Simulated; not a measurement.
# C2H5GaO: a spread of methods and bases

How do the results and run time of C2H5GaO respond when the settings are drawn wide?

Method: the settings change from run to run; program: unnamed code, Gaussian basis.

## 1. The geometry

The geometry comes from an earlier relaxation with PBE0-D4 in a triple-zeta def2 set; it is a stationary point, not always the lowest conformer.

SMILES `C=C[O][GaH2]`, 9 atoms, charge 0, spin multiplicity 1.

Atoms are counted from 1 here; the program's logs count them from 0.

Bond lengths: C1–C2 1.330 Å, C1–H5 1.085 Å, C1–H6 1.081 Å, C2–O3 1.342 Å, C2–H7 1.090 Å, O3–Ga4 1.803 Å, Ga4–H8 1.554 Å, Ga4–H9 1.557 Å. Angles: C2–C1–H5 122.2°, C2–C1–H6 119.9°, H5–C1–H6 118.0°, C1–C2–O3 126.7°, C1–C2–H7 120.5°, O3–C2–H7 112.8°, C2–O3–Ga4 125.3°, O3–Ga4–H8 111.6°, O3–Ga4–H9 116.5°, H8–Ga4–H9 131.9°.

## 2. PBE0-DH/cc-pVDZ

This run has coordinates scaled by 1.12, relativity set to scalar, high accuracy.

Contents of in.yaml:

```yaml
crystal:
  periodic: [false, false, false]
  atoms:
    - {symbol: C, position_ang: [0.319301, 1.563568, -0.577174]}
    - {symbol: C, position_ang: [1.049901, 0.265840, -0.572006]}
    - {symbol: O, position_ang: [0.447137, -1.102832, -0.423739]}
    - {symbol: Ga, position_ang: [-1.033985, -1.592032, 0.858300]}
    - {symbol: H, position_ang: [-0.887760, 1.626612, -0.453681]}
    - {symbol: H, position_ang: [0.930263, 2.599455, -0.720450]}
    - {symbol: H, position_ang: [2.259869, 0.235393, -0.730284]}
    - {symbol: H, position_ang: [-1.648238, -3.190223, 0.548104]}
    - {symbol: H, position_ang: [-1.436499, -0.405781, 2.070941]}
basis:
  gaussian: {orbitals: cc-pVDZ}
hamiltonian: {xc: {name: PBE0-DH}, pseudopotentials: {relativity: scalar}}
accuracy: high
output: {forces: true}
```

Launch:

```sh
$ dft run in.yaml --threads 2 --pin off --events-out ev --progress --plain --max-ram 4352MiB
```

The log of the run (excerpt; [...] marks lines left out):

```text
Functional definition: PBE0-DH
  name "PBE0-DH"
  cite "Brémond & Adamo, J. Chem. Phys. 135, 024106 (2011) doi:10.1063/1.3604569"
  cite "Perdew, Burke & Ernzerhof, Phys. Rev. Lett. 77, 3865 (1996) doi:10.1103/PhysRevLett.77.3865"
[...]
2175 factors; integrals over basis functions are off by at most 4.5e-9 eV
[...]
mean field -56969.70973230 eV, -2093.5982172058 hartree, gradient 6.7e-8 eV, S^2 0.000000; 0 other end points of the search recorded, 0 dependent functions left out
12 core orbitals not correlated: weight in the atoms' cores, before any rotation towards them, 1.000 or more for the frozen orbitals, at most 0.000 for the correlated occupied ones
reference -56969.70973434 eV, -2093.5982172807 hartree; 16, 16 occupied and 66, 66 virtual orbitals, 2175 factors
second order -19.96191862 eV of doubles, -0.00000000 eV of singles
[...]
Total energy: -56972.20497416 eV, -2093.6899156530 hartree
Relativity: scalar
Atom 0 at     0.319301     1.563568    -0.577174 Å, force     1.441194    -2.853800    -0.004453 eV/Å
Atom 1 at     1.049901     0.265840    -0.572006 Å, force    -2.061237     1.530350     0.285794 eV/Å
Atom 2 at     0.447137    -1.102832    -0.423739 Å, force    -0.006600     3.473741     1.048005 eV/Å
Atom 3 at    -1.033985    -1.592032     0.858300 Å, force     0.990609     0.535004    -0.724426 eV/Å
Atom 4 at    -0.887760     1.626612    -0.453681 Å, force     3.268585    -0.274594    -0.301884 eV/Å
Atom 5 at     0.930263     2.599455    -0.720450 Å, force    -1.540845    -2.881893     0.363222 eV/Å
Atom 6 at     2.259869     0.235393    -0.730284 Å, force    -3.332459    -0.053948     0.439982 eV/Å
Atom 7 at    -1.648238    -3.190223     0.548104 Å, force     0.785488     1.937168     0.335922 eV/Å
Atom 8 at    -1.436499    -0.405781     2.070941 Å, force     0.455265    -1.412027    -1.442162 eV/Å
Dipole moment:    -0.235456    -0.048341     0.302310 e Å
```

It took 17 s on 2 threads of Arm Neoverse V2, shared host; peak memory 0.5 GiB.

Largest force 3.628 eV/Å, dipole 1.86 D.

## 3. B3LYP5/6-31G*

Set apart from the defaults: density fitting with def2-universal-jkfit, finite nuclei.

Contents of in.yaml:

```yaml
crystal:
  periodic: [false, false, false]
  atoms:
    - {symbol: C, position_ang: [0.285091, 1.396043, -0.515334]}
    - {symbol: C, position_ang: [0.937412, 0.237357, -0.510720]}
    - {symbol: O, position_ang: [0.399229, -0.984671, -0.378338]}
    - {symbol: Ga, position_ang: [-0.923201, -1.421457, 0.766339]}
    - {symbol: H, position_ang: [-0.792643, 1.452332, -0.405072]}
    - {symbol: H, position_ang: [0.830592, 2.320942, -0.643259]}
    - {symbol: H, position_ang: [2.017740, 0.210173, -0.652040]}
    - {symbol: H, position_ang: [-1.471641, -2.848414, 0.489378]}
    - {symbol: H, position_ang: [-1.282588, -0.362305, 1.849054]}
basis:
  gaussian: {orbitals: "6-31G*", fitting: {mean_field: def2-universal-jkfit}, nuclear_model: gaussian}
hamiltonian: {xc: {name: B3LYP5}}
output: {forces: true}
```

The command is unchanged.

The log of the run (excerpt; [...] marks lines left out):

```text
Functional definition: B3LYP5
  name "B3LYP5"
  cite "Stephens, Devlin, Chabalowski & Frisch, J. Phys. Chem. 98, 11623 (1994) doi:10.1021/j100096a001"
  cite "Becke, Phys. Rev. A 38, 3098 (1988) doi:10.1103/PhysRevA.38.3098"
  cite "Lee, Yang & Parr, Phys. Rev. B 37, 785 (1988) doi:10.1103/PhysRevB.37.785"
  cite "Vosko, Wilk & Nusair, Can. J. Phys. 58, 1200 (1980) doi:10.1139/p80-159"
[...]
583 factors; integrals over basis functions are off by at most 8.0e-2 eV
[...]
mean field -56567.77196582 eV, -2078.8272767309 hartree, gradient 1.1e-5 eV, S^2 0.000000; 0 other end points of the search recorded, 0 dependent functions left out
[...]
reference -56567.77221609 eV, -2078.8272859283 hartree; 28, 28 occupied and 62, 62 virtual orbitals, 583 factors
Total energy: -56567.77221609 eV, -2078.8272859283 hartree
Atom 0 at     0.285091     1.396043    -0.515334 Å, force    -0.138860     0.308415    -0.020810 eV/Å
Atom 1 at     0.937412     0.237357    -0.510720 Å, force     0.401410     0.252366    -0.007914 eV/Å
Atom 2 at     0.399229    -0.984671    -0.378338 Å, force     0.016764    -0.540079    -0.203153 eV/Å
Atom 3 at    -0.923201    -1.421457     0.766339 Å, force    -0.211865    -0.094692     0.212374 eV/Å
Atom 4 at    -0.792643     1.452332    -0.405072 Å, force    -0.098879     0.036507    -0.017495 eV/Å
Atom 5 at     0.830592     2.320942    -0.643259 Å, force     0.024711     0.119381    -0.005656 eV/Å
Atom 6 at     2.017740     0.210173    -0.652040 Å, force     0.077853    -0.043645    -0.021368 eV/Å
Atom 7 at    -1.471641    -2.848414     0.489378 Å, force    -0.042080    -0.100770    -0.018540 eV/Å
Atom 8 at    -1.282588    -0.362305     1.849054 Å, force    -0.029055     0.062516     0.082563 eV/Å
Dipole moment:    -0.135947    -0.012670     0.195411 e Å
```

Run time: 1.2 s. Hardware: 2 threads of Arm Neoverse V2, shared host.

Largest force 0.577 eV/Å, dipole 1.15 D.

## 4. wB97X/def2-mTZVPP

This run has multiplicity 3, restricted open-shell orbitals.

in.yaml, as its differences from that of step 3:

```diff
@@ -13,4 +13,5 @@
 basis:
-  gaussian: {orbitals: "6-31G*", fitting: {mean_field: def2-universal-jkfit}, nuclear_model: gaussian}
-hamiltonian: {xc: {name: B3LYP5}}
+  gaussian: {orbitals: def2-mTZVPP}
+magnetization: {spin_polarized: false, initial_magnetization: 2}
+hamiltonian: {xc: {name: wB97X}}
 output: {forces: true}
```

Launched as before.

The log of the run (excerpt; [...] marks lines left out):

```text
Functional definition: wB97X
  name "wB97X"
  cite "Chai & Head-Gordon, J. Chem. Phys. 128, 084106 (2008) doi:10.1063/1.2834918"
  cite "Becke, J. Chem. Phys. 107, 8554 (1997) doi:10.1063/1.475007"
[...]
  # The coefficients of nought are those of the uniform gas.
[...]
      + exact_x_lr(omega)
[...]
      + integral(e_c_pw_opposite_spin*poly(b97_u_opposite, 1, cos1, cos2, cos3, cos4))
1137 factors; integrals over basis functions are off by at most 1.4e-3 eV
276 factors; integrals over basis functions are off by at most 7.7e-6 eV
[...]
mean field -56577.21740760 eV, -2079.1743903139 hartree, gradient 1.9e-5 eV, S^2 2.000000; 4 other end points of the search recorded, 0 dependent functions left out
[...]
reference -56577.21738335 eV, -2079.1743894227 hartree; 29, 27 occupied and 94, 96 virtual orbitals, 1137 factors
Total energy: -56577.21738335 eV, -2079.1743894227 hartree
Atom 0 at     0.285091     1.396043    -0.515334 Å, force    -4.672606     7.023728     0.390277 eV/Å
Atom 1 at     0.937412     0.237357    -0.510720 Å, force     5.214773    -8.150173    -0.366333 eV/Å
Atom 2 at     0.399229    -0.984671    -0.378338 Å, force     0.425048     1.392433    -0.058609 eV/Å
Atom 3 at    -0.923201    -1.421457     0.766339 Å, force    -0.677450    -0.421220     0.479874 eV/Å
Atom 4 at    -0.792643     1.452332    -0.405072 Å, force     0.031421     0.088010    -0.058729 eV/Å
Atom 5 at     0.830592     2.320942    -0.643259 Å, force    -0.119463     0.020859    -0.005742 eV/Å
Atom 6 at     2.017740     0.210173    -0.652040 Å, force    -0.186742    -0.086175    -0.202493 eV/Å
Atom 7 at    -1.471641    -2.848414     0.489378 Å, force     0.042439     0.120194    -0.010123 eV/Å
Atom 8 at    -1.282588    -0.362305     1.849054 Å, force    -0.057421     0.012344    -0.168122 eV/Å
Dipole moment:    -0.027671     0.227306     0.098380 e Å
```

Run time: 23 s. Hardware: 2 threads of Arm Neoverse V2, shared host; peak memory 0.59 GiB.

Largest force 9.683 eV/Å, dipole 1.20 D.

## 5. SPW92/def2-SVPD

Options: charge +1, multiplicity 2, coordinates scaled by 1.05, the search for lower states set to full.

Contents of in.yaml:

```yaml
crystal:
  periodic: [false, false, false]
  atoms:
    - {symbol: C, position_ang: [0.299345, 1.465845, -0.541101]}
    - {symbol: C, position_ang: [0.984282, 0.249225, -0.536256]}
    - {symbol: O, position_ang: [0.419191, -1.033905, -0.397255]}
    - {symbol: Ga, position_ang: [-0.969361, -1.492530, 0.804656]}
    - {symbol: H, position_ang: [-0.832275, 1.524949, -0.425326]}
    - {symbol: H, position_ang: [0.872121, 2.436989, -0.675421]}
    - {symbol: H, position_ang: [2.118627, 0.220681, -0.684642]}
    - {symbol: H, position_ang: [-1.545223, -2.990834, 0.513847]}
    - {symbol: H, position_ang: [-1.346718, -0.380420, 1.941507]}
basis:
  gaussian: {orbitals: def2-SVPD}
total_charge: 1
magnetization: {spin_polarized: true, initial_magnetization: 1}
hamiltonian: {xc: {name: SPW92}}
scf: {lower_state_search: full}
output: {forces: true}
```

Same command.

The log of the run (excerpt; [...] marks lines left out):

```text
Functional definition: SPW92
  name "SPW92"
  cite "Dirac, Proc. Camb. Phil. Soc. 26, 376 (1930) doi:10.1017/S0305004100016108"
  cite "Slater, Phys. Rev. 81, 385 (1951) doi:10.1103/PhysRev.81.385"
  cite "Perdew & Wang, Phys. Rev. B 45, 13244 (1992) doi:10.1103/PhysRevB.45.13244"
[...]
1258 factors; their error is unknown
[...]
mean field -56443.67054538 eV, -2074.2666336487 hartree, gradient 1.3e-5 eV, S^2 0.752809; 7 other end points of the search recorded, 0 dependent functions left out
[...]
reference -56443.67058947 eV, -2074.2666352690 hartree; 28, 27 occupied and 113, 114 virtual orbitals, 1258 factors
Total energy: -56443.67058947 eV, -2074.2666352690 hartree
Atom 0 at     0.299345     1.465845    -0.541101 Å, force    -0.708184     0.239044     0.053944 eV/Å
Atom 1 at     0.984282     0.249225    -0.536256 Å, force    -0.390520    -3.975031     0.055986 eV/Å
Atom 2 at     0.419191    -1.033905    -0.397255 Å, force     1.743497     5.050277     0.004944 eV/Å
Atom 3 at    -0.969361    -1.492530     0.804656 Å, force    -1.162148    -0.870925     0.595819 eV/Å
Atom 4 at    -0.832275     1.524949    -0.425326 Å, force     0.975044    -0.066110    -0.091514 eV/Å
Atom 5 at     0.872121     2.436989    -0.675421 Å, force    -0.404280    -0.836872     0.111034 eV/Å
Atom 6 at     2.118627     0.220681    -0.684642 Å, force    -1.059894    -0.090079     0.030793 eV/Å
Atom 7 at    -1.545223    -2.990834     0.513847 Å, force     0.524938     1.023759     0.026828 eV/Å
Atom 8 at    -1.346718    -0.380420     1.941507 Å, force     0.481548    -0.474062    -0.787835 eV/Å
Dipole moment:     0.314174     0.917108    -0.212171 e Å
```

Wall time 7 s (2 threads of Arm Neoverse V2, shared host); peak memory 0.37 GiB.

Largest force 5.343 eV/Å, ⟨S²⟩ 0.753.

[end of part 1 of 2]
